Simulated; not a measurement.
# GeSb4Te7: H on a Te site, part 2 of 4

Aim: put H on a Te site into a supercell of GeSb4Te7 (P-3m1 host), relax it, and see where its spin, its levels and any extra charge sit.

DFT PBE, scalar-relativistic, plane waves, PAW.

## 3. Relaxing the defect cell


input.yaml, as its differences from that of step 2:

```diff
@@ -10,5 +10,5 @@
     - { symbol: Ge, position: [0.5, 0.5, 0.5] }
-    - { symbol: Sb, position: [0.333333, 0.166667, 0.918899] }
-    - { symbol: Sb, position: [0.333333, 0.666667, 0.918899] }
-    - { symbol: Sb, position: [0.833333, 0.166667, 0.918899] }
+    - { symbol: Sb, position: [0.327493773, 0.1588640245, 0.9193691686], spin: 0.5 }
+    - { symbol: Sb, position: [0.3235144974, 0.6598115599, 0.9187671505], spin: 0.5 }
+    - { symbol: Sb, position: [0.8408284017, 0.167069828, 0.9192064434], spin: 0.5 }
     - { symbol: Sb, position: [0.833333, 0.666667, 0.918899] }
@@ -26,3 +26,3 @@
     - { symbol: Sb, position: [0.833333, 0.666667, 0.650248] }
-    - { symbol: Te, position: [0.166667, 0.333333, 0.849732] }
+    - { symbol: H, position: [0.1679799631, 0.3397116727, 0.8478460854], spin: 0.5 }
     - { symbol: Te, position: [0.166667, 0.833333, 0.849732] }
@@ -54,2 +54,4 @@
     - { symbol: Te, position: [0.5, 0.5, 0.281022] }
+magnetization:
+  spin_polarized: true
 basis:
@@ -67,5 +69,10 @@
   stress: false
-  eigenvalues: true
+  eigenvalues: false
   bader: false
-  write_density: true
+  write_density: false
   volumetric_format: npy
+  populations: true
+relax:
+  adjacent_minimum: "off"
+  max_steps: 30
+  f_tol: 0.05
```

Launch:

```console
$ dft run input.yaml --threads 8 --pin off --max-ram 16384MiB --backend cpu --events-out ev --progress --plain --runs-dir out
```

The program printed:

```text
settings of this run that can trade accuracy for cost: output.eigenvalues: false. Do not mix this run's numbers with those of runs without the same settings; the input reference describes each key
Warning: RAYON_NUM_THREADS=8 ignored (pool sized by the plan → 8); use --threads N
Engine: dft, aarch64-unknown-linux-gnu
Pseudopotentials: kind: paw
Pseudopotential: Ge, paw, valence charge 14, recommended cutoff 420 eV (normal), Ge.paw
Pseudopotential: Sb, paw, valence charge 15, recommended cutoff 420 eV (normal), Sb.paw
Pseudopotential: H, paw, valence charge 1, recommended cutoff 420 eV (normal), H.paw
Pseudopotential: Te, paw, valence charge 16, recommended cutoff 420 eV (normal), Te.paw
Functional definition: PBE
  parameter kappa = 0.804
  parameter beta = 0.06672455060314922
  exchange = pbe_x(kappa = kappa, mu = beta*pi^2/3)
  correlation = pbe_c(beta = beta)
Crystal: 48 atoms, lattice volume = 1570.237 Å³
Basis set: ecut = 420 eV, 30713 PW (Γ), exchange–correlation on 120×120×360 points (8 copies of the dense FFT grid, shifted against one another)
Bands: 439, of which v1, the nominal top of the filled ones, is band 365 counted from 1 (364 counted from 0)
Symmetry: 1 space group operations
Space group: P1 (ITA 1), of the structure as read, at distance tolerance 1.2e-4 Å
Magnetic group: BNS 1.1 (UNI 1), of the structure as read, at distance tolerance 1.2e-4 Å
k-points: 5 of 9 (time reversal used)
Non-local potential: Ge, projectors of the file, l = 0: 2, l = 1: 2, l = 2: 3, l = 3: 1
Non-local potential: Sb, projectors of the file, l = 0: 2, l = 1: 2, l = 2: 2, l = 3: 2
Non-local potential: H, projectors of the file, l = 0: 2, l = 1: 1
Non-local potential: Te, projectors of the file, l = 0: 2, l = 1: 2, l = 2: 2, l = 3: 2
PAW form: soft (Blöchl's): semilocal exchange-correlation on the pseudo side does not see the compensation charge
PAW one-centre angular grid: Ge, 590 points (default); XC on 64 Gauss nodes
PAW one-centre angular grid: Sb, 590 points (default); XC on 64 Gauss nodes
PAW one-centre angular grid: H, 110 points (default); XC on 64 Gauss nodes
PAW one-centre angular grid: Te, 590 points (default); XC on 64 Gauss nodes
Starting moments: Σ|m| = 2 μB on 4 of 48 sites
Initial wavefunctions: pseudopotential atomic-orbital guess
Functional: x = pbe(κ = 0.804, μ = 0.2195149727645171), c = pbe(β = 0.06672455060314922)
iter 1 solved again at ethr=1.38e-3 eV; its pass at ethr=3.10e-3 eV (dr2=1.01e1 eV) is discarded
SCF iter   1: F=—  HF=-309410.634225 eV  |F-HF|=—  |Δ(HF+E_count)|=         —  Δρ=1.05e-2 (↑1.05e-2 ↓1.01e-2)  dr2=1.01e1  dr2_m=5.64e-1  M=0.761 μB ∫|m|=0.881 μB  β_m=0.30  ethr=1.38e-3  ⟨swp⟩=3.7  Hψ=21564  notcnv=0
preconditioner: auto → Kerker (q_TF=auto, 2.401 Å⁻¹)  [metal: Δε(μ)=0.005 eV  Ē_g=8.165 eV  σ=0.050 eV  W_gap=0.05  n_scr=372 (ndim 8)  ℏωp=15.1 eV  f_vac=0.035  D(μ)=16.77/eV (n_scr^D=64)]
spin=Collinear: Kerker preconditioning applied to the charge; magnetization (m = ρ↑ − ρ↓) channel mixes plain (no charge-response kernel on spin).
SCF iter   2: F=—  HF=-309410.024776 eV  |F-HF|=—  |Δ(HF+E_count)|=   6.09e-1  Δρ=7.69e-3 (↑7.69e-3 ↓7.52e-3)  dr2=6.22e0  dr2_m=2.85e-1  M=0.657 μB ∫|m|=0.788 μB  β_m=0.30  ethr=1.38e-3  ⟨swp⟩=1.0  Hψ=4390  notcnv=0
SCF iter   3: F=—  HF=-309409.352451 eV  |F-HF|=—  |Δ(HF+E_count)|=   6.72e-1  Δρ=4.20e-3 (↑4.20e-3 ↓3.70e-3)  dr2=9.75e-1  dr2_m=1.51e-1  M=0.559 μB ∫|m|=0.674 μB  β_m=0.30  ethr=8.54e-4  ⟨swp⟩=3.1  Hψ=6443  notcnv=0  defer=57
SCF iter   4: F=—  HF=-309409.360343 eV  |F-HF|=—  |Δ(HF+E_count)|=   7.89e-3  Δρ=2.51e-3 (↑2.44e-3 ↓2.51e-3)  dr2=5.43e-1  dr2_m=7.45e-2  M=0.564 μB ∫|m|=0.666 μB  β_m=0.30  ethr=1.34e-4  ⟨swp⟩=2.1  Hψ=5176  notcnv=0  defer=237
SCF iter   5: F=—  HF=-309409.373700 eV  |F-HF|=—  |Δ(HF+E_count)|=   1.34e-2  Δρ=1.94e-3 (↑1.71e-3 ↓1.94e-3)  dr2=2.69e-1  dr2_m=3.82e-2  M=0.553 μB ∫|m|=0.643 μB  β_m=0.30  ethr=7.45e-5  ⟨swp⟩=2.0  Hψ=3968  notcnv=0  defer=237
SCF iter   6: F=—  HF=-309409.366689 eV  |F-HF|=—  |Δ(HF+E_count)|=   7.01e-3  Δρ=1.31e-3 (↑1.18e-3 ↓1.31e-3)  dr2=5.99e-2  dr2_m=2.07e-2  M=0.532 μB ∫|m|=0.614 μB  β_m=0.30  ethr=3.69e-5  ⟨swp⟩=2.0  Hψ=4193  notcnv=0  defer=237
SCF iter   7: F=—  HF=-309409.369710 eV  |F-HF|=—  |Δ(HF+E_count)|=   3.02e-3  Δρ=9.40e-4 (↑9.38e-4 ↓9.40e-4)  dr2=2.61e-2  dr2_m=1.16e-2  M=0.515 μB ∫|m|=0.590 μB  β_m=0.30  ethr=8.22e-6  ⟨swp⟩=1.5  Hψ=4483  notcnv=0  defer=642
Mixer restart at iter 7: flushing history
spin-set hold released at iteration 7 (site moments contracting): the magnetisation degrees of freedom join the quasi-Newton model from the next iteration; the mixer history was flushed
SCF iter   8: F=—  HF=-309409.373370 eV  |F-HF|=—  |Δ(HF+E_count)|=   3.66e-3  Δρ=7.18e-4 (↑7.18e-4 ↓7.18e-4)  dr2=2.36e-2  dr2_m=6.77e-3  M=0.505 μB ∫|m|=0.575 μB  β_m=0.65  ethr=3.58e-6  ⟨swp⟩=1.9  Hψ=3966  notcnv=0  defer=642
SCF iter   9: F=—  HF=-309409.382738 eV  |F-HF|=—  |Δ(HF+E_count)|=   9.37e-3  Δρ=2.65e-4 (↑2.65e-4 ↓2.39e-4)  dr2=1.39e-2  dr2_m=8.53e-4  M=0.480 μB ∫|m|=0.530 μB  β_m=0.82  ethr=3.24e-6  ⟨swp⟩=2.0  Hψ=4555  notcnv=0  defer=642
SCF iter  10: F=—  HF=-309409.386828 eV  |F-HF|=—  |Δ(HF+E_count)|=   4.09e-3  Δρ=1.44e-4 (↑9.18e-5 ↓1.44e-4)  dr2=4.61e-3  dr2_m=1.44e-4  M=0.533 μB ∫|m|=0.577 μB  β_m=0.74  ethr=1.90e-6  ⟨swp⟩=2.0  Hψ=5722  notcnv=0  defer=640
SCF iter  11: F=—  HF=-309409.387370 eV  |F-HF|=—  |Δ(HF+E_count)|=   5.42e-4  Δρ=1.08e-4 (↑9.95e-5 ↓1.08e-4)  dr2=9.23e-4  dr2_m=1.35e-4  M=0.607 μB ∫|m|=0.717 μB  β_m=0.82  ethr=6.33e-7  ⟨swp⟩=2.2  Hψ=5449  notcnv=0  defer=640
SCF iter  12: F=—  HF=-309409.387853 eV  |F-HF|=—  |Δ(HF+E_count)|=   4.83e-4  Δρ=9.06e-5 (↑8.19e-5 ↓9.06e-5)  dr2=3.44e-4  dr2_m=1.01e-4  M=0.669 μB ∫|m|=0.795 μB  β_m=0.91  ethr=1.27e-7  ⟨swp⟩=2.0  Hψ=5311  notcnv=0  defer=640
SCF iter  13: F=—  HF=-309409.388610 eV  |F-HF|=—  |Δ(HF+E_count)|=   7.57e-4  Δρ=4.40e-5 (↑3.61e-5 ↓4.40e-5)  dr2=1.07e-4  dr2_m=1.67e-5  M=0.777 μB ∫|m|=0.922 μB  β_m=0.94  ethr=4.72e-8  ⟨swp⟩=3.0  Hψ=6347  notcnv=0  defer=640
SCF iter  14: F=—  HF=-309409.388737 eV  |F-HF|=—  |Δ(HF+E_count)|=   1.27e-4  Δρ=2.06e-5 (↑2.06e-5 ↓1.51e-5)  dr2=4.94e-5  dr2_m=2.43e-6  M=0.825 μB ∫|m|=0.988 μB  β_m=0.97  ethr=1.46e-8  ⟨swp⟩=3.0  Hψ=7736  notcnv=0  defer=641
SCF iter  15: F=—  HF=-309409.388741 eV  |F-HF|=—  |Δ(HF+E_count)|=   3.69e-6  Δρ=9.70e-6 (↑9.70e-6 ↓7.21e-6)  dr2=1.08e-5  dr2_m=7.86e-7  M=0.823 μB ∫|m|=0.988 μB  β_m=0.99  ethr=6.78e-9  ⟨swp⟩=3.0  Hψ=9369  notcnv=0
SCF iter  16: F=-309409.388743 eV  HF=-309409.388745 eV  |F-HF|=1.91e-6  |Δ(HF+E_count)|=   4.47e-6  Δρ=5.10e-6 (↑5.10e-6 ↓3.17e-6)  dr2=2.89e-6  dr2_m=1.97e-7  M=0.829 μB ∫|m|=0.996 μB  ethr=1.48e-9  ⟨swp⟩=3.0  Hψ=9369  notcnv=0
SCF 1 converged in 16 iterations: F = -309409.388743 eV  dr2 = 2.89e-6
relax step   1: F+E_penalty+E_count = -309409.38874319 eV  Δ(F+E_penalty+E_count) = +0.000e0 eV  max|allowed force component| = 9.964e-1 eV/Å  Δτ_max = 0.0000 Å  (16 SCF iters, dr2 threshold 6.25e-5 eV, accepted)
[... 15 lines left out ...]
relax step   2: F+E_penalty+E_count = -309409.70283671 eV  Δ(F+E_penalty+E_count) = -3.141e-1 eV  max|allowed force component| = 9.551e-1 eV/Å  Δτ_max = 0.1949 Å  (7 SCF iters, dr2 threshold 6.21e-5 eV, accepted)
[... 38 lines left out ...]
relax step   5: F+E_penalty+E_count = -309410.45736191 eV  Δ(F+E_penalty+E_count) = -2.738e-1 eV  max|allowed force component| = 9.285e-1 eV/Å  Δτ_max = 0.1951 Å  (8 SCF iters, dr2 threshold 1.00e-4 eV, accepted)
[... 69 lines left out ...]
relax step  10: F+E_penalty+E_count = -309410.87921319 eV  Δ(F+E_penalty+E_count) = -3.440e-3 eV  max|allowed force component| = 1.003e-1 eV/Å  Δτ_max = 0.2000 Å  (13 SCF iters, accepted)
[... 23 lines left out ...]
relax step  12: F+E_penalty+E_count = -309410.89428613 eV  Δ(F+E_penalty+E_count) = -5.171e-7 eV  max|allowed force component| = 4.827e-2 eV/Å  Δτ_max = 0.0000 Å  (6 SCF iters, accepted)
SCF converged after 6 iterations
Magnetization: 0.9589 μB (364.9795 up, 364.0205 down)
Absolute magnetization: 1.0433 μB (∫|ρ↑−ρ↓|, with the PAW one-centre terms)
Spin contamination: 0.0045 ħ² per cell (⟨S²⟩ above its minimum at these occupations)
Per-site moments (μB) at R_I (Å): [(0.0015568436239563185, 1.235505787033495), (0.0011572899395832473, 1.2371916133393766), (0.0011386153740341788, 1.2371882320030867), (0.0014656000333286186, 1.2365492159061553), (0.01801267094883581, 1.197668200450118), (0.003942643103787879, 0.7302177062963737), (0.19569976902395858, 1.2085298850547328), (0.004683547524592892, 1.233243159673326), (0.001106084331380762, 1.239967080751538), (0.0037433680163368845, 1.240739235686196), (0.002745066999185036, 1.2394634227926795), (0.0025249553901527887, 1.2407693574794696), (0.009273303769663073, 1.2241558710957587), (0.030182069500698405, 1.2413823316019363), (0.014371053910688525, 1.2442624024316482), (0.012586357608888304, 1.1969619242456229), (0.00045728666316724925, 1.2399212216465259), (0.0008293406141951092, 1.2387161365034216), (0.0003303310395396135, 1.2390450751616147), (0.001566188415914638, 1.2406511274750334), (0.00380452359743265, 0.7302177062963737), (-0.001706127785697798, 1.2276097809036606), (-0.006813311107332386, 1.2221352616078294), (-0.003997629183872604, 1.2085298850547328), (0.0288325320266156, 1.2241558710957587), (0.027871751550195237, 1.2397842435578619), (0.030649961579842438, 1.2415503744904872), (0.018314892662390385, 1.1969619242456229), (0.00039045198830645544, 1.2390450751616147), (0.000580753564194723, 1.2406511274750334), (0.0005538109720882753, 1.2412353830752099), (0.001090041578121168, 1.2387161365034216), (0.0015638725971509507, 1.2384736559563052), (0.001316790912414819, 1.239342013129004), (0.0010158689164057623, 1.2371882320030867), (0.0020395607276520985, 1.2365492159061553), (0.00041043123284063555, 1.235505787033495), (0.0006901548787816669, 1.2359637471474976), (0.0006448584225556351, 1.2369125494754167), (0.0007960856115670887, 1.2382556100776223), (0.013329040691346543, 1.295862397244553), (0.009702159860500263, 1.2799053572997638), (0.03803824980130394, 1.197668200450118), (0.00625818122529798, 1.3072686263477418), (0.001439877365223402, 1.2407693574794696), (0.001539459734196157, 1.2394634227926795), (0.0012306741470032802, 1.240739235686196), (0.0006473888142903238, 1.239967080751538)]
Free energy (F): -309410.894286 eV
Harris-Foulkes:  -309410.894286 eV  (|F-HF|=3.43e-9)
Internal energy: -309410.891629 eV  (E = F + TS)
E sigma→0 (E₀):  -309410.892958 eV
Entropy (-TS):   -0.002657 eV (-0.055 meV/atom)
Fermi energy:    8.572022 eV
--- Per-component energies (eV) ---
  E_band       = -10927.940376
  E_kinetic    = 8604.350752
  E_local      = -79877.960774  (includes V_loc(G=0)·N_el)
  E_nonlocal   = -942.776255
  E_hartree    = 42615.915076
  E_xc         = -5870.139078
  E_vxc        = -4602.524744  (∫ρ·V_xc dr)
  E_paw        = -207123.673846  (= ΣΔE_a)
  E_vpaw       = -19340.852227  (= ΣTr[D̂ρ^β])
  E_aug_tail   = -0.004782  (compensation charges beyond the density's cutoff)
  E_ewald      = -66816.602722
  E_smearing   = -0.002657  (= −TS)
  E_closure    = -0.000000  (closes the sum)
  Σ components = -309410.894286   (vs F -309410.894286, Δ=0.00e0)
--- Forces (eV/Å), atoms counted from 1 ---
  atom   1  Ge     0.00578496    -0.00359838    -0.00550152
  atom   2  Ge     0.00823111    -0.00231751     0.00170964
  atom   3  Ge     0.00255042    -0.00728818     0.00544626
  atom   4  Ge    -0.00056789    -0.00477438     0.00126020
  atom   5  Sb     0.00561366     0.01005996    -0.00548649
  atom   6  Sb    -0.00334440     0.00976232    -0.04826603
  atom   7  Sb    -0.02875557    -0.00359876    -0.01030080
  atom   8  Sb    -0.00683090     0.01956467     0.00895231
  atom   9  Sb    -0.00634485    -0.00202884    -0.00066446
  atom  10  Sb    -0.00388756    -0.00160327     0.00108156
  atom  11  Sb    -0.00612685    -0.00251144     0.00776164
  atom  12  Sb    -0.00240820    -0.00636621    -0.00136906
  atom  13  Sb     0.00855876     0.00341808     0.00091791
  atom  14  Sb    -0.00066214     0.00310856    -0.00088368
  atom  15  Sb     0.01076790    -0.00072276    -0.02376715
  atom  16  Sb    -0.00058500     0.02218574    -0.01733551
  atom  17  Sb     0.00358672     0.01207677     0.00044572
  atom  18  Sb    -0.00332456     0.00172488     0.00434952
  atom  19  Sb    -0.00331455     0.01316863    -0.00168033
  atom  20  Sb     0.00311985    -0.00381848    -0.00151211
  atom  21  H      0.00897773     0.02456548    -0.00184982
  atom  22  Te     0.00760233    -0.00635298     0.00600667
  atom  23  Te     0.01279847    -0.01515094     0.00994985
  atom  24  Te    -0.00506311     0.00231057     0.01166712
  atom  25  Te    -0.01229950    -0.00406819     0.00798354
  atom  26  Te     0.00723803    -0.00134384     0.00336557
  atom  27  Te    -0.00158716    -0.01081996     0.00638913
  atom  28  Te    -0.00053355     0.00214858     0.00882106
  atom  29  Te     0.00081902    -0.00123574     0.01065918
  atom  30  Te    -0.00111283    -0.00505285    -0.00267012
  atom  31  Te    -0.00187711     0.00362617     0.00612698
  atom  32  Te     0.00477725    -0.00702619     0.00188610
  atom  33  Te    -0.00355032    -0.00067716    -0.00150586
  atom  34  Te    -0.00238351    -0.00198749    -0.00304704
  atom  35  Te     0.00006334    -0.00021331    -0.00356932
  atom  36  Te    -0.00150127     0.00033761    -0.00524444
  atom  37  Te    -0.00057961     0.00437429    -0.00136083
  atom  38  Te     0.00368383    -0.00127410    -0.00445702
  atom  39  Te    -0.00048861    -0.00009534     0.00543795
  atom  40  Te    -0.00274899    -0.00148643    -0.00454162
  atom  41  Te     0.00827596    -0.00940695     0.00579781
  atom  42  Te    -0.02187270    -0.00943896     0.02118872
  atom  43  Te    -0.00710434    -0.01289075     0.00306256
  atom  44  Te     0.01791777    -0.01066141     0.01306521
  atom  45  Te     0.00232480     0.00152235     0.00126424
  atom  46  Te     0.00246807     0.00134613    -0.00516251
  atom  47  Te     0.00043316     0.00165896    -0.00312251
  atom  48  Te     0.00326491     0.00085388    -0.00129123
  max |Σ_I F_I| component: 6.99e-6 eV/Å
--- Relaxed structure (12 steps of the walk, 12 accepted, 0 SCFs on fresh bases) ---
  F+E_penalty+E_count = -309410.89428613 eV   max|allowed force component| = 4.827e-2 eV/Å
  atoms:
    - { symbol: Ge, position: [-0.0017858096824237236, 0.0019146761221543384, 0.5001109736752216] }
    - { symbol: Ge, position: [-0.00205580738705724, 0.5019318564484225, 0.4998041685231478] }
    - { symbol: Ge, position: [0.49890491408772575, 0.0023389859183454383, 0.5001015820859932] }
    - { symbol: Ge, position: [0.49864831876496474, 0.5020559037316407, 0.49983324800164003] }
    - { symbol: Sb, position: [0.3354164373527362, 0.14033561245080015, 0.9262454815246274] }
    - { symbol: Sb, position: [0.32836731614685677, 0.6479107304640912, 0.9129866375924799] }
    - { symbol: Sb, position: [0.8403935013904166, 0.1517266128389177, 0.9105000905236658] }
    - { symbol: Sb, position: [0.8303510428483616, 0.6481402829311507, 0.9179720795128448] }
    - { symbol: Sb, position: [0.1662936960794121, 0.33551976115702054, 0.34862724813489665] }
    - { symbol: Sb, position: [0.1656139148353401, 0.8357382770520363, 0.34848240237829864] }
    - { symbol: Sb, position: [0.6654784167622048, 0.335489424951619, 0.3483575526028239] }
    - { symbol: Sb, position: [0.6656768810819036, 0.8358219238180158, 0.34834739866179376] }
    - { symbol: Sb, position: [0.1648799094853975, 0.3249494741918381, 0.08037452500689585] }
    - { symbol: Sb, position: [0.17119290596923842, 0.8291906630216344, 0.07667407902789032] }
    - { symbol: Sb, position: [0.6673052229248642, 0.33053738498934954, 0.0786378923565288] }
    - { symbol: Sb, position: [0.6696845929490135, 0.8209056539014474, 0.08632352933322665] }
    - { symbol: Sb, position: [0.33056078025266733, 0.16719609997523774, 0.6510051525897225] }
    - { symbol: Sb, position: [0.3305035444121209, 0.6671301933029705, 0.6512013463158389] }
    - { symbol: Sb, position: [0.8311511639571243, 0.16762860136830682, 0.6511911813034218] }
    - { symbol: Sb, position: [0.8311453742625009, 0.6678948477858141, 0.6523011198761519] }
    - { symbol: H, position: [0.2287500047654628, 0.4510641180372459, 0.8725024001701643] }
    - { symbol: Te, position: [0.16462095333074736, 0.8232793738883616, 0.8487221857858334] }
    - { symbol: Te, position: [0.6609556369399725, 0.3158879642123616, 0.8495186798813341] }
    - { symbol: Te, position: [0.6631518178062246, 0.8211679649468321, 0.845787983458421] }
    - { symbol: Te, position: [0.33128354638984425, 0.16295557869410648, 0.1489451601487247] }
    - { symbol: Te, position: [0.3259303019095578, 0.6613024076647448, 0.15049922141606478] }
    - { symbol: Te, position: [0.8300706033170571, 0.16500968654544476, 0.15067288308578705] }
    - { symbol: Te, position: [0.8387522694223106, 0.6641093053039315, 0.15121758337562377] }
    - { symbol: Te, position: [-0.0011718299844234977, 0.003488310258971968, 0.7208469434884903] }
    - { symbol: Te, position: [-0.0017279506009610923, 0.5003632625228148, 0.7209938652953748] }
    - { symbol: Te, position: [0.49700829650653855, 0.0006425724299680874, 0.7205274018790354] }
    - { symbol: Te, position: [0.4947223737479606, 0.4994132683446068, 0.7207491240966485] }
    - { symbol: Te, position: [0.33143652697357784, 0.16876093547484694, 0.43091884190487084] }
    - { symbol: Te, position: [0.331492546378732, 0.6692004248754236, 0.43085004957172496] }
    - { symbol: Te, position: [0.8309157602145713, 0.16872883135898267, 0.4308477971288852] }
    - { symbol: Te, position: [0.8309640157736192, 0.6687070493243951, 0.4308234204359323] }
    - { symbol: Te, position: [0.16387257947873973, 0.33467655581127, 0.5687431003836302] }
    - { symbol: Te, position: [0.16302281467469043, 0.8342216099331965, 0.5689359446688033] }
    - { symbol: Te, position: [0.6648523746041423, 0.3359357990991646, 0.5689026051249623] }
    - { symbol: Te, position: [0.6645863085676662, 0.8347157949977352, 0.5689884553905261] }
    - { symbol: Te, position: [-0.008455732023912354, -0.010132518377775098, 7.10472639317162e-5] }
    - { symbol: Te, position: [-0.00020655824457274652, 0.49282965374522897, -0.0028795182635641277] }
    - { symbol: Te, position: [0.5113214531097897, 0.006043536566408005, -0.002439807676951443] }
    - { symbol: Te, position: [0.49610387374579856, 0.4959634704193182, -0.0006589073437067995] }
    - { symbol: Te, position: [-0.0014543877541299865, 0.0027882775527065004, 0.2788483312636617] }
    - { symbol: Te, position: [-0.0015081204825752037, 0.5021642266196159, 0.2791475155953356] }
    - { symbol: Te, position: [0.4980370026756341, 0.0020980240360271, 0.2787946234750527] }
    - { symbol: Te, position: [0.49809783746457104, 0.502380634393252, 0.2788052278682922] }
--- Löwdin populations: 48 sites ---
  site symbol       q [e]    m [muB]
     0     Ge     14.0633     0.0026
     1     Ge     14.0634     0.0019
     2     Ge     14.0608     0.0018
     3     Ge     14.0633     0.0023
     4     Sb     14.7262     0.0395
     5     Sb     14.6757     0.0432
     6     Sb     14.8547     0.4303
     7     Sb     14.7071     0.0091
     8     Sb     14.7034     0.0016
     9     Sb     14.7055     0.0066
    10     Sb     14.7048     0.0048
    11     Sb     14.7047     0.0043
    12     Sb     14.7093     0.0160
    13     Sb     14.7264     0.0521
    14     Sb     14.7162     0.0253
    15     Sb     14.7275     0.0221
    16     Sb     14.7050     0.0009
    17     Sb     14.7039     0.0016
    18     Sb     14.7039     0.0004
    19     Sb     14.6954     0.0026
    20      H      1.1075    -0.0010
    21     Te     16.0948    -0.0041
    22     Te     16.0932    -0.0134
    23     Te     16.0737    -0.0108
    24     Te     16.1054     0.0493
    25     Te     16.0965     0.0472
    26     Te     16.0935     0.0496
    27     Te     16.0859     0.0342
    28     Te     16.0965     0.0003
    29     Te     16.0923     0.0008
    30     Te     16.0880     0.0009
    31     Te     16.0971     0.0019
    32     Te     16.0419     0.0023
    33     Te     16.0429     0.0019
    34     Te     16.0424     0.0014
    35     Te     16.0408     0.0029
    36     Te     16.0392     0.0006
    37     Te     16.0428     0.0010
    38     Te     16.0425     0.0009
    39     Te     16.0423     0.0012
    40     Te     16.1762     0.0165
    41     Te     16.1906     0.0126
    42     Te     16.0717     0.0572
    43     Te     16.1927     0.0078
    44     Te     16.0904     0.0013
    45     Te     16.0917     0.0014
    46     Te     16.0897     0.0009
    47     Te     16.0901     0.0007
  spilling = 0.002506 (of n_electrons = 729.000000)
settings of this run that can trade accuracy for cost: output.eigenvalues: false. Do not mix this run's numbers with those of runs without the same settings; the input reference describes each key
```

Wall time 64 min (8 threads of Arm Neoverse N1, shared host); peak memory 11 GiB.

| step | energy from step 1 (eV) | largest force component (eV/Å) |
| --- | --- | --- |
| 1 | 0.000 | 0.996 |
| 2 | -0.314 | 0.955 |
| 3 | -0.549 | 0.881 |
| 4 | -0.795 | 0.750 |
| 5 | -1.069 | 0.928 |
| 6 | -1.292 | 0.367 |
| 7 | -1.390 | 0.834 |
| 8 | -1.465 | 0.238 |
| 9 | -1.487 | 0.149 |
| 10 | -1.490 | 0.100 |
| 11 | -1.506 | 0.048 |
| 12 | -1.506 | 0.048 |

[end of part 2 of 4]
